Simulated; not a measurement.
# HfTeS: from a guess to a relaxed structure, part 2 of 2

The task: take a trial cell of HfTeS to zero force and stress.

DFT PBE, scalar-relativistic, plane waves, PAW.

## 4. Coarse relaxation, continued

The end of the coarse run is made exact in the group found at a tolerance of 0.06 Å and reduced to its primitive cell.

File input.yaml:

```yaml
crystal:
  lattice:
    - [4.850864819, 0.0, 0.0]
    - [-2.4254324095, 4.2009721635, 0.0]
    - [0.0, 0.0, 3.1661620065]
  atoms:
    - { symbol: Hf, position: [0.0, 0.0, 0.0] }
    - { symbol: Te, position: [0.3333333333, 0.6666666667, 0.5] }
    - { symbol: S, position: [0.6666666667, 0.3333333333, 0.5] }
basis:
  ecutwfc: 420
kpoints:
  mp_grid: { grid: [6, 6, 6] }
hamiltonian:
  xc: pbe
scf:
  occupations: { method: gaussian, width: 0.1 }
  lower_state_search: "off"
output:
  forces: true
  stress: true
  eigenvalues: true
relax:
  adjacent_minimum: "off"
  f_tol: 0.04
  max_steps: 70
  cell: { stress_tol: 0.4 }
```

Started as:

```console
dft run input.yaml --threads 1 --pin off --max-ram 2560MiB --backend cpu --events-out ev --progress --plain --runs-dir out
```

The log of the run, cut to the lines that bear on the results:

```text
Warning: RAYON_NUM_THREADS=1 ignored (pool sized by the plan → 1); use --threads N
[...]
Pseudopotentials: kind: paw
Pseudopotential: Hf, paw, valence charge 26, recommended cutoff 420 eV (normal), Hf.paw
Pseudopotential: Te, paw, valence charge 16, recommended cutoff 420 eV (normal), Te.paw
Pseudopotential: S, paw, valence charge 6, recommended cutoff 420 eV (normal), S.paw
Functional definition: PBE
[...]
Crystal: 3 atoms, lattice volume = 64.521 Å³
Basis set: ecut = 420 eV, 1265 PW (Γ), exchange–correlation on 72×72×48 points (8 copies of the dense FFT grid, shifted against one another)
Bands: 29, of which v1, the nominal top of the filled ones, is band 24 counted from 1 (23 counted from 0)
Symmetry: 12 space group operations
Space group: P-6m2 (ITA 187), of the structure as read, at distance tolerance 4.0e-5 Å
k-points: 28 of 216 (time reversal used)
[...]
--- Forces (eV/Å), atoms counted from 1 ---
  atom   1  Hf     0.00000000    -0.00000000    -0.00000000
  atom   2  Te    -0.00000000     0.00000000     0.00000000
  atom   3  S      0.00000000     0.00000000     0.00000000
[...]
--- Stress (GPa, compression-positive) ---
       -0.268057      -0.000000       0.000000
       -0.000000      -0.268057      -0.000000
        0.000000      -0.000000       0.294615
  P = ⅓ Tr σ = -0.0805 GPa (-0.805 kbar)
--- Band table (eV; the first three rows and the last of 28) ---
[...]
--- Relaxed structure (1 steps of the walk, 1 accepted, 1 SCFs on fresh bases) ---
  F+E_penalty+E_count = -23603.07317466 eV   max|allowed force component| = 2.066e-16 eV/Å   (the final SCF, on the basis selected at the relaxed cell)
  cell:  # Å, volume = 64.5212 Å³
    - [4.850864818954849, 0.0, 0.0]
    - [-2.4254324094774247, 4.2009721635391015, 0.0]
    - [0.0, 0.0, 3.1661620065]
  atoms:
    - { symbol: Hf, position: [0.0, 0.0, 0.0] }
    - { symbol: Te, position: [0.33333333333333326, 0.6666666666666665, 0.5] }
    - { symbol: S, position: [0.6666666666666665, 0.33333333333333326, 0.5] }
```

Run time: 20 s. Hardware: 1 thread of Intel Xeon at 2.50GHz (Skylake/Cascade Lake), shared host; peak memory 0.42 GiB.

Relaxation path:

| step | E - E(step 1) (eV/cell) | largest force component (eV/Å) | pressure (GPa) | volume (Å³) |
| --- | --- | --- | --- | --- |
| 1 | 0.0000 | 0.0000 | -0.08 | 64.52 |
| 2 | 0.0000 | 0.0000 | -0.08 | 64.52 |

Step 1 is the start. Step 2 repeats the geometry before it on a plane-wave basis chosen anew for that cell, so its energy need not be comparable with the rows above.

|  | before | after | change |
| --- | --- | --- | --- |
| a (Å) | 4.851 | 4.851 | 0.0 % |
| b (Å) | 4.851 | 4.851 | 0.0 % |
| c (Å) | 3.166 | 3.166 | 0.0 % |
| volume (Å³/atom) | 21.51 | 21.51 | 0.0 % |
| shortest distance (Å) | 2.801 | 2.801 | 0.0 % |
| space group (0.01 Å) | P-6m2 | P-6m2 | same |

The run keeps the 12 symmetry operations of the start, so it could not have lowered the symmetry.

## 5. Full relaxation

The end of the coarse run is made exact in the group found at a tolerance of 0.06 Å and reduced to its primitive cell.

Edit input.yaml of step 4 so:

```diff
@@ -12,3 +12,3 @@
 kpoints:
-  mp_grid: { grid: [6, 6, 6] }
+  mp_grid: { grid: [12, 12, 14] }
 hamiltonian:
@@ -17,3 +17,2 @@
   occupations: { method: gaussian, width: 0.1 }
-  lower_state_search: "off"
 output:
@@ -24,4 +23,4 @@
   adjacent_minimum: "off"
-  f_tol: 0.04
-  max_steps: 70
-  cell: { stress_tol: 0.4 }
+  f_tol: 0.01
+  max_steps: 80
+  cell: { stress_tol: 0.05 }
```

Started as:

```console
dft run input.yaml --threads 1 --pin off --max-ram 2560MiB --backend cpu --events-out ev --progress --plain --runs-dir out
```

The log of the run:

```text
Warning: RAYON_NUM_THREADS=1 ignored (pool sized by the plan → 1); use --threads N
[... 10 set-up lines as earlier in the session ...]
Crystal: 3 atoms, lattice volume = 64.521 Å³
Basis set: ecut = 420 eV, 1265 PW (Γ), exchange–correlation on 72×72×48 points (8 copies of the dense FFT grid, shifted against one another)
Bands: 29, of which v1, the nominal top of the filled ones, is band 24 counted from 1 (23 counted from 0)
[... 2 set-up lines as earlier in the session ...]
k-points: 152 of 2016 (time reversal used)
[... 10 set-up lines as earlier in the session ...]
SCF iter   1: F=—  HF=-23603.072477 eV  |F-HF|=—  |Δ(HF+E_count)|=         —  Δρ=4.08e-3  dr2=2.41e-2  ethr=1.77e-3  ⟨swp⟩=5.3  Hψ=17056  notcnv=0
preconditioner: auto → Kerker (q_TF=auto, 2.597 Å⁻¹)  [metal: Δε(μ)=0.033 eV  Ē_g=11.136 eV  σ=0.100 eV  W_gap=0.18  n_scr=26 (ndim 8)  ℏωp=25.3 eV  f_vac=0.000  D(μ)=1.72/eV (n_scr^D=8)]
SCF iter   2: F=—  HF=-23603.069024 eV  |F-HF|=—  |Δ(HF+E_count)|=   3.45e-3  Δρ=2.02e-3  dr2=4.65e-3  ethr=5.02e-5  ⟨swp⟩=1.8  Hψ=6037  notcnv=0
SCF iter   3: F=—  HF=-23603.068508 eV  |F-HF|=—  |Δ(HF+E_count)|=   5.16e-4  Δρ=6.74e-4  dr2=5.04e-4  ethr=9.69e-6  ⟨swp⟩=2.1  Hψ=5350  notcnv=0
SCF iter   4: F=—  HF=-23603.068486 eV  |F-HF|=—  |Δ(HF+E_count)|=   2.26e-5  Δρ=3.25e-4  dr2=7.91e-5  ethr=1.05e-6  ⟨swp⟩=2.0  Hψ=7984  notcnv=0
SCF iter   5: F=—  HF=-23603.068383 eV  |F-HF|=—  |Δ(HF+E_count)|=   1.02e-4  Δρ=1.39e-4  dr2=1.31e-5  ethr=1.65e-7  ⟨swp⟩=2.0  Hψ=7979  notcnv=0
SCF iter   6: F=—  HF=-23603.068388 eV  |F-HF|=—  |Δ(HF+E_count)|=   4.74e-6  Δρ=3.01e-5  dr2=6.49e-7  ethr=2.73e-8  ⟨swp⟩=2.0  Hψ=6442  notcnv=0
SCF iter   7: F=-23603.068388 eV  HF=-23603.068388 eV  |F-HF|=1.88e-8  |Δ(HF+E_count)|=   6.19e-8  Δρ=9.21e-6  dr2=6.58e-8  ethr=2.08e-10  ⟨swp⟩=7.7  Hψ=21123  notcnv=0
SCF 1 converged in 7 iterations: F = -23603.068388 eV  dr2 = 6.58e-8
relax step   1: F+E_penalty+E_count = -23603.06838803 eV  Δ(F+E_penalty+E_count) = +0.000e0 eV  max|allowed force component| = 1.796e-16 eV/Å  Δτ_max = 0.0000 Å  P = -0.139 GPa  Ω = 64.521 Å³  (7 SCF iters, dr2 threshold 1.00e-7 eV, accepted)
Crystal: 3 atoms, lattice volume = 64.140 Å³
Basis set: ecut = 420 eV, 1241 PW (Γ), exchange–correlation on 72×72×48 points (8 copies of the dense FFT grid, shifted against one another)
[... 2 set-up lines as earlier in the session ...]
iter 1 solved again at ethr=5.42e-6 eV; its pass at ethr=3.10e-3 eV (dr2=2.60e-3 eV) is discarded
SCF iter   1: F=—  HF=-23603.067553 eV  |F-HF|=—  |Δ(HF+E_count)|=         —  Δρ=1.34e-3  dr2=2.81e-3  ethr=5.42e-6  ⟨swp⟩=2.1  Hψ=22438  notcnv=0
preconditioner: auto → Kerker (q_TF=auto, 2.600 Å⁻¹)  [metal: Δε(μ)=0.046 eV  Ē_g=11.135 eV  σ=0.100 eV  W_gap=0.25  n_scr=26 (ndim 8)  ℏωp=25.4 eV  f_vac=0.000  D(μ)=1.78/eV (n_scr^D=8)]
SCF iter   2: F=—  HF=-23603.067099 eV  |F-HF|=—  |Δ(HF+E_count)|=   4.55e-4  Δρ=7.52e-4  dr2=8.36e-4  ethr=5.42e-6  ⟨swp⟩=1.4  Hψ=4498  notcnv=0
SCF iter   3: F=—  HF=-23603.066898 eV  |F-HF|=—  |Δ(HF+E_count)|=   2.00e-4  Δρ=1.83e-4  dr2=4.97e-5  ethr=1.74e-6  ⟨swp⟩=2.0  Hψ=6302  notcnv=0
SCF iter   4: F=—  HF=-23603.066871 eV  |F-HF|=—  |Δ(HF+E_count)|=   2.72e-5  Δρ=1.07e-4  dr2=9.77e-6  ethr=1.04e-7  ⟨swp⟩=2.0  Hψ=8062  notcnv=0
SCF iter   5: F=—  HF=-23603.066868 eV  |F-HF|=—  |Δ(HF+E_count)|=   3.58e-6  Δρ=4.49e-5  dr2=1.50e-6  ethr=2.04e-8  ⟨swp⟩=2.0  Hψ=6833  notcnv=0
SCF iter   6: F=-23603.066868 eV  HF=-23603.066868 eV  |F-HF|=2.37e-8  |Δ(HF+E_count)|=   8.48e-8  Δρ=1.00e-5  dr2=7.47e-8  ethr=6.25e-10  ⟨swp⟩=5.8  Hψ=19563  notcnv=0
SCF 2 converged in 6 iterations: F = -23603.066868 eV  dr2 = 7.47e-8
relax step   2: F+E_penalty+E_count = -23603.06686758 eV  Δ(F+E_penalty+E_count) = +1.520e-3 eV  max|allowed force component| = 3.169e-16 eV/Å  Δτ_max = 0.0000 Å  P = +0.415 GPa  Ω = 64.140 Å³  energy of the carried Pulay correction = +8.076e-5 eV  (6 SCF iters, dr2 threshold 3.00e-7 eV, rejected (line search))
Crystal: 3 atoms, lattice volume = 64.427 Å³
iter 1 solved again at ethr=2.59e-6 eV; its pass at ethr=3.10e-3 eV (dr2=1.24e-3 eV) is discarded
SCF iter   1: F=—  HF=-23603.069754 eV  |F-HF|=—  |Δ(HF+E_count)|=         —  Δρ=8.64e-4  dr2=1.24e-3  ethr=2.59e-6  ⟨swp⟩=2.3  Hψ=21243  notcnv=0
preconditioner: auto → Kerker (q_TF=auto, 2.598 Å⁻¹)  [metal: Δε(μ)=0.032 eV  Ē_g=11.130 eV  σ=0.100 eV  W_gap=0.18  n_scr=26 (ndim 8)  ℏωp=25.3 eV  f_vac=0.000  D(μ)=1.68/eV (n_scr^D=8)]
SCF iter   2: F=—  HF=-23603.069555 eV  |F-HF|=—  |Δ(HF+E_count)|=   1.99e-4  Δρ=4.84e-4  dr2=3.54e-4  ethr=2.58e-6  ⟨swp⟩=1.6  Hψ=4529  notcnv=0
SCF iter   3: F=—  HF=-23603.069470 eV  |F-HF|=—  |Δ(HF+E_count)|=   8.48e-5  Δρ=1.45e-4  dr2=3.36e-5  ethr=7.38e-7  ⟨swp⟩=2.0  Hψ=6534  notcnv=0
SCF iter   4: F=—  HF=-23603.069450 eV  |F-HF|=—  |Δ(HF+E_count)|=   1.99e-5  Δρ=7.48e-5  dr2=5.29e-6  ethr=7.00e-8  ⟨swp⟩=2.0  Hψ=8052  notcnv=0
SCF iter   5: F=—  HF=-23603.069453 eV  |F-HF|=—  |Δ(HF+E_count)|=   3.18e-6  Δρ=3.14e-5  dr2=7.36e-7  ethr=1.10e-8  ⟨swp⟩=2.0  Hψ=6787  notcnv=0
SCF iter   6: F=—  HF=-23603.069451 eV  |F-HF|=—  |Δ(HF+E_count)|=   2.76e-6  Δρ=6.67e-6  dr2=3.72e-8  ethr=1.53e-9  ⟨swp⟩=2.3  Hψ=6473  notcnv=0
SCF iter   7: F=—  HF=-23603.069451 eV  |F-HF|=—  |Δ(HF+E_count)|=   5.41e-9  Δρ=2.00e-6  dr2=2.88e-9  ethr=7.76e-11  ⟨swp⟩=2.0  Hψ=8001  notcnv=0
SCF iter   8: F=—  HF=-23603.069451 eV  |F-HF|=—  |Δ(HF+E_count)|=  5.64e-10  Δρ=5.60e-7  dr2=2.16e-10  ethr=6.01e-12  ⟨swp⟩=2.0  Hψ=8059  notcnv=0
SCF iter   9: F=—  HF=-23603.069451 eV  |F-HF|=—  |Δ(HF+E_count)|=  3.27e-11  Δρ=1.87e-7  dr2=3.40e-11  ethr=1.00e-12  ⟨swp⟩=6.0  Hψ=21872  notcnv=0
SCF iter  10: F=-23603.069451 eV  HF=-23603.069451 eV  |F-HF|=7.28e-12  |Δ(HF+E_count)|=  3.64e-12  Δρ=6.90e-8  dr2=3.25e-12  ethr=1.00e-12  ⟨swp⟩=6.0  Hψ=19937  notcnv=0
SCF 3 converged in 10 iterations: F = -23603.069451 eV  dr2 = 3.25e-12
relax step   3: F+E_penalty+E_count = -23603.06945057 eV  Δ(F+E_penalty+E_count) = -1.063e-3 eV  max|allowed force component| = 2.930e-16 eV/Å  Δτ_max = 0.0000 Å  P = -0.008 GPa  Ω = 64.427 Å³  energy of the carried Pulay correction = +2.164e-5 eV  (10 SCF iters, accepted)
Crystal: 3 atoms, lattice volume = 64.425 Å³
iter 1 solved again at ethr=3.69e-9 eV; its pass at ethr=3.10e-3 eV (dr2=1.77e-6 eV) is discarded
SCF iter   1: F=—  HF=-23603.069462 eV  |F-HF|=—  |Δ(HF+E_count)|=         —  Δρ=4.48e-5  dr2=1.86e-6  ethr=3.69e-9  ⟨swp⟩=2.9  Hψ=21636  notcnv=0
preconditioner: auto → Kerker (q_TF=auto, 2.598 Å⁻¹)  [metal: Δε(μ)=0.021 eV  Ē_g=11.129 eV  σ=0.100 eV  W_gap=0.12  n_scr=26 (ndim 8)  ℏωp=25.3 eV  f_vac=0.000  D(μ)=1.71/eV (n_scr^D=8)]
SCF iter   2: F=—  HF=-23603.069462 eV  |F-HF|=—  |Δ(HF+E_count)|=   8.25e-8  Δρ=2.69e-5  dr2=7.43e-7  ethr=3.69e-9  ⟨swp⟩=1.0  Hψ=4408  notcnv=0
SCF iter   3: F=—  HF=-23603.069462 eV  |F-HF|=—  |Δ(HF+E_count)|=   2.10e-7  Δρ=4.87e-6  dr2=2.54e-8  ethr=1.55e-9  ⟨swp⟩=2.4  Hψ=6240  notcnv=0
SCF iter   4: F=-23603.069462 eV  HF=-23603.069462 eV  |F-HF|=5.01e-9  |Δ(HF+E_count)|=   1.37e-8  Δρ=2.93e-6  dr2=5.65e-9  ethr=4.45e-11  ⟨swp⟩=4.4  Hψ=16056  notcnv=0
SCF 4 converged in 4 iterations: F = -23603.069462 eV  dr2 = 5.65e-9
relax step   4: F+E_penalty+E_count = -23603.06946192 eV  Δ(F+E_penalty+E_count) = -1.135e-5 eV  max|allowed force component| = 4.102e-16 eV/Å  Δτ_max = 0.0000 Å  P = -0.004 GPa  Ω = 64.425 Å³  energy of the carried Pulay correction = +2.254e-5 eV  (4 SCF iters, dr2 threshold 2.13e-8 eV, accepted)
[... 1 set-up line as earlier in the session ...]
iter 1 solved again at ethr=1.53e-8 eV; its pass at ethr=3.10e-3 eV (dr2=7.37e-6 eV) is discarded
SCF iter   1: F=—  HF=-23603.069427 eV  |F-HF|=—  |Δ(HF+E_count)|=         —  Δρ=6.44e-5  dr2=6.11e-8  ethr=1.53e-8  ⟨swp⟩=4.0  Hψ=30924  notcnv=0
SCF iter   2: F=—  HF=-23603.069438 eV  |F-HF|=—  |Δ(HF+E_count)|=   1.01e-5  Δρ=3.27e-5  dr2=1.70e-8  ethr=1.27e-10  ⟨swp⟩=2.0  Hψ=7309  notcnv=0
SCF iter   3: F=—  HF=-23603.069441 eV  |F-HF|=—  |Δ(HF+E_count)|=   3.33e-6  Δρ=5.48e-6  dr2=2.04e-9  ethr=3.53e-11  ⟨swp⟩=2.0  Hψ=6133  notcnv=0
SCF iter   4: F=—  HF=-23603.069441 eV  |F-HF|=—  |Δ(HF+E_count)|=   8.79e-8  Δρ=6.31e-7  dr2=2.55e-10  ethr=4.25e-12  ⟨swp⟩=2.0  Hψ=8010  notcnv=0
SCF iter   5: F=-23603.069441 eV  HF=-23603.069441 eV  |F-HF|=3.27e-11  |Δ(HF+E_count)|=  4.22e-10  Δρ=1.98e-7  dr2=2.66e-11  ethr=1.00e-12  ⟨swp⟩=5.5  Hψ=22221  notcnv=0
SCF 5 converged in 5 iterations: F = -23603.069441 eV  dr2 = 2.66e-11
relax step   5: F+E_penalty+E_count = -23603.06944095 eV  Δ(F+E_penalty+E_count) = +2.097e-5 eV  max|allowed force component| = 4.094e-16 eV/Å  Δτ_max = 0.0000 Å  P = -0.004 GPa  Ω = 64.425 Å³  stress off target by 5.63e-3 GPa  SCF on the basis re-selected at this cell (its energy is not comparable with the rows above)  (5 SCF iters)
basis re-selected at this cell: Δ(F+E_penalty+E_count) = +2.097e-5 eV, ΔP = -0.000 GPa vs the last step (what re-selecting the basis moved, of the pressure what is left beyond the Pulay correction that the steps carried, after the strain that the cell walked since its last selection, with what the two solves' SCF thresholds leave and, on support functions, any second-order correction that the steps lacked; it is no measure of the basis error at this ecutwfc). This SCF's stress stands 5.63e-3 GPa from its target on what of the cell is left free (relax.cell.stress_tol is 5.00e-2 GPa) and its largest allowed force component is 4.09e-16 eV/Å (relax.f_tol is 1.00e-2 eV/Å): within both
SCF converged after 5 iterations
Free energy (F): -23603.069441 eV
Harris-Foulkes:  -23603.069441 eV  (|F-HF|=3.27e-11)
Internal energy: -23603.060877 eV  (E = F + TS)
E sigma→0 (E₀):  -23603.065159 eV
Entropy (-TS):   -0.008564 eV (-2.855 meV/atom)
Fermi energy:    14.949912 eV
--- Per-component energies (eV) ---
  E_band       = -254.934305
  E_kinetic    = 707.911327
  E_local      = -7158.481876  (includes V_loc(G=0)·N_el)
  E_nonlocal   = -1526.675808
  E_hartree    = 3567.691489
  E_xc         = -520.714233
  E_vxc        = -457.011390  (∫ρ·V_xc dr)
  E_paw        = -12187.491884  (= ΣΔE_a)
  E_vpaw       = 1043.940763  (= ΣTr[D̂ρ^β])
  E_aug_tail   = -0.000178  (compensation charges beyond the density's cutoff)
  E_ewald      = -6485.299713
  E_smearing   = -0.008564  (= −TS)
  E_closure    = 0.000000  (closes the sum)
  Σ components = -23603.069441   (vs F -23603.069441, Δ=0.00e0)
--- Forces (eV/Å), atoms counted from 1 ---
  atom   1  Hf     0.00000000     0.00000000    -0.00000000
  atom   2  Te    -0.00000000    -0.00000000     0.00000000
  atom   3  S      0.00000000    -0.00000000    -0.00000000
  max |Σ_I F_I| component: 5.48e-16 eV/Å
--- Stress (GPa, compression-positive) ---
       -0.005627      -0.000000       0.000000
        0.000000      -0.005627      -0.000000
        0.000000      -0.000000      -0.001155
  P = ⅓ Tr σ = -0.0041 GPa (-0.041 kbar)
--- Band table (eV; the first three rows and the last of 152) ---
  k-point 0: bands = ["-48.3658", "-22.8067", "-22.7659", "-22.7659", "-22.7592", "-22.7592", "-17.0454", "-17.0454", "-16.5919", "-0.2262", "1.6025", "1.6171", "1.6477", "1.6477", "1.6762", "1.6762", "1.7325", "4.0824", "8.8363", "8.8363", "12.4801", "12.5779", "12.5779", "14.0041", "16.4265", "17.4861", "17.4861", "17.5841", "17.7654"]
  k-point 1: bands = ["-48.3648", "-22.8032", "-22.7658", "-22.7658", "-22.7603", "-22.7603", "-17.0432", "-17.0432", "-16.6136", "-0.1686", "1.6032", "1.6171", "1.6471", "1.6471", "1.6777", "1.6777", "1.7301", "4.1339", "8.8963", "8.8963", "12.5459", "12.5459", "12.6210", "13.4342", "16.5784", "17.3866", "17.3866", "17.3906", "17.7580"]
  k-point 2: bands = ["-48.3619", "-22.7933", "-22.7655", "-22.7655", "-22.7631", "-22.7631", "-17.0368", "-17.0368", "-16.6741", "-0.0004", "1.6050", "1.6172", "1.6454", "1.6454", "1.6816", "1.6816", "1.7237", "4.2858", "9.0728", "9.0728", "12.1026", "12.4516", "12.4516", "13.2712", "15.8674", "17.1007", "17.1007", "17.7208", "17.7516"]
  k-point 151: bands = ["-48.3452", "-22.7803", "-22.7795", "-22.7636", "-22.7634", "-22.7346", "-17.0132", "-17.0042", "-17.0020", "1.6162", "1.6167", "1.6243", "1.6307", "1.6874", "1.7051", "1.7053", "2.1977", "3.5319", "8.8739", "9.2676", "9.9091", "12.2630", "12.5817", "13.8709", "16.3310", "16.5290", "16.7447", "17.1675", "18.1988"]
--- Relaxed structure (4 steps of the walk, 3 accepted, 1 SCFs on fresh bases) ---
  F+E_penalty+E_count = -23603.06944095 eV   max|allowed force component| = 4.094e-16 eV/Å   (the final SCF, on the basis selected at the relaxed cell)
  cell:  # Å, volume = 64.4250 Å³
    - [4.858466526620487, -1.2422938903287878e-33, -4.658602088732955e-34]
    - [-2.4292332633102434, 4.207555435489686, -2.3675925198496044e-19]
    - [-3.040672021844918e-34, -1.7843920862608794e-19, 3.151556942885831]
  atoms:
    - { symbol: Hf, position: [-6.103374055193092e-34, -5.5013835924056366e-34, -5.406980833039093e-35] }
    - { symbol: Te, position: [0.33333333333333326, 0.6666666666666665, 0.5] }
    - { symbol: S, position: [0.6666666666666665, 0.33333333333333326, 0.5] }
```

Run time: 7.1 min. Hardware: 1 thread of Intel Xeon at 2.50GHz (Skylake/Cascade Lake), shared host; peak memory 0.61 GiB.

The steps of the relaxation:

```csv
step,E - E(step 1) (eV/cell),largest force component (eV/Å),pressure (GPa),volume (Å³)
1,0.0000,0.0000,-0.14,64.52
2,0.0015,0.0000,0.42,64.14
3,-0.0011,0.0000,-0.01,64.43
4,-0.0011,0.0000,0.00,64.42
5,-0.0011,0.0000,0.00,64.42
```

Step 1 is the start. Step 5 repeats the geometry before it on a plane-wave basis chosen anew for that cell, so its energy need not be comparable with the rows above. Step 2 was tried and not accepted.

|  | before | after | change |
| --- | --- | --- | --- |
| a (Å) | 4.851 | 4.858 | +0.2 % |
| b (Å) | 4.851 | 4.858 | +0.2 % |
| c (Å) | 3.166 | 3.152 | -0.5 % |
| volume (Å³/atom) | 21.51 | 21.47 | -0.1 % |
| shortest distance (Å) | 2.801 | 2.805 | +0.2 % |
| space group (0.01 Å) | P-6m2 | P-6m2 | same |

Forces and stress were held to the start's 12 operations: a distortion of lower symmetry was not tested.

## 6. Changed: ecutwfc 36.7 Ry, mp_grid.grid [18, 18, 21], occupations.method tetrahedron_uncorrected, width left out

File input.yaml:

```yaml
crystal:
  lattice:
    - [4.8584665266, 0.0, 0.0]
    - [-2.4292332633, 4.2075554355, 0.0]
    - [0.0, 0.0, 3.1515569429]
  atoms:
    - { symbol: Hf, position: [0.0, 0.0, 0.0] }
    - { symbol: Te, position: [0.3333333333, 0.6666666667, 0.5] }
    - { symbol: S, position: [0.6666666667, 0.3333333333, 0.5] }
basis:
  ecutwfc: "36.7 Ry"
kpoints:
  mp_grid: { grid: [18, 18, 21] }
hamiltonian:
  xc: pbe
scf:
  occupations: { method: tetrahedron_uncorrected }
output:
  forces: true
  eigenvalues: true
  stress: true
```

Started as:

```console
dft run input.yaml --threads 1 --pin off --max-ram 2560MiB --backend cpu --events-out ev --progress --plain --runs-dir out
```

The log of the run, cut to the lines that bear on the results:

```text
Warning: RAYON_NUM_THREADS=1 ignored (pool sized by the plan → 1); use --threads N
[...]
[... 5 set-up lines as earlier in the session ...]
[...]
Crystal: 3 atoms, lattice volume = 64.425 Å³
Basis set: ecut = 499.3289376138798 eV, 1613 PW (Γ), exchange–correlation on 72×72×48 points (8 copies of the dense FFT grid, shifted against one another)
Bands: 29, of which v1, the nominal top of the filled ones, is band 24 counted from 1 (23 counted from 0)
[... 2 set-up lines as earlier in the session ...]
k-points: 407 of 6804 (time reversal used)
[...]
SCF iter   1: F=—  HF=-23603.044018 eV  |F-HF|=—  |Δ(HF+E_count)|=         —  Δρ=4.30e-3  dr2=2.68e-2  ethr=1.77e-3  ⟨swp⟩=6.1  Hψ=48514  notcnv=0
[...]
SCF iter   8: F=-23603.039661 eV  HF=-23603.039661 eV  |F-HF|=4.63e-9  |Δ(HF+E_count)|=   2.66e-8  Δρ=4.74e-6  dr2=1.33e-8  ethr=1.80e-10  ⟨swp⟩=4.0  Hψ=42890  notcnv=0
[...]
SCF converged after 8 iterations
Free energy (F): -23603.039661 eV
[...]
E sigma→0 (E₀):  -23603.039661 eV
Entropy (-TS):   -0.000000 eV (-0.000 meV/atom)
Fermi energy:    14.944995 eV
[...]
--- Forces (eV/Å), atoms counted from 1 ---
  atom   1  Hf     0.00000000    -0.00000000     0.00000000
  atom   2  Te    -0.00000000     0.00000000     0.00000000
  atom   3  S     -0.00000000     0.00000000     0.00000000
[...]
--- Stress (GPa, compression-positive) ---
       -0.019950       0.000000       0.000000
        0.000000      -0.019950       0.000000
        0.000000       0.000000      -0.009628
  P = ⅓ Tr σ = -0.0165 GPa (-0.165 kbar)
--- Band table (eV; the first three rows and the last of 407) ---
[...]
```

Wall time 3.1 min (1 thread of Intel Xeon at 2.50GHz (Skylake/Cascade Lake), shared host); peak memory 0.94 GiB.

| run | ending | energy change | pressure (GPa) | gap (eV) | force (eV/Å) | cycles | time |
| --- | --- | --- | --- | --- | --- | --- | --- |
| step 5 | converged | 0 | 0.0 | 0.00 | 0.00 | - | 7.1 min |
| variant | converged | +8.5 meV/atom (σ→0) | 0.0 | 0.00 | 0.00 | 8 | 3.1 min |

Changing the cutoff, k-point mesh and smearing moves the energy by +8.5 meV/atom (σ→0 values). More than one kind of setting changed, and this run alone doesn't tell their shares apart.

## 7. Summary of results

This closing draws on all 2 parts. Changes of volume or cell count from the first structure of part 1.

| quantity | value |
| --- | --- |
| symmetry at the end (tolerance 0.05 Å) | space group P-6m2 (No. 187) |
| conventional cell | a = 4.858 Å, b = 4.858 Å, c = 3.152 Å, α = 90.00°, β = 90.00°, γ = 120.00° |
| volume | 21.47 Å³/atom |
| energy over the elements | +0.10 eV/atom |
| gap on the mesh | none (metal) |

What this shows: The space group P-6m2 (No. 187) is kept, and the volume per atom shrinks by 21.5 % from the first guess. The formation energy is positive, so the separate elements lie lower. No finished test with a distortion of lower symmetry is shown, so the end may be a saddle point. The runs treat Hf, Te without spin-orbit coupling.
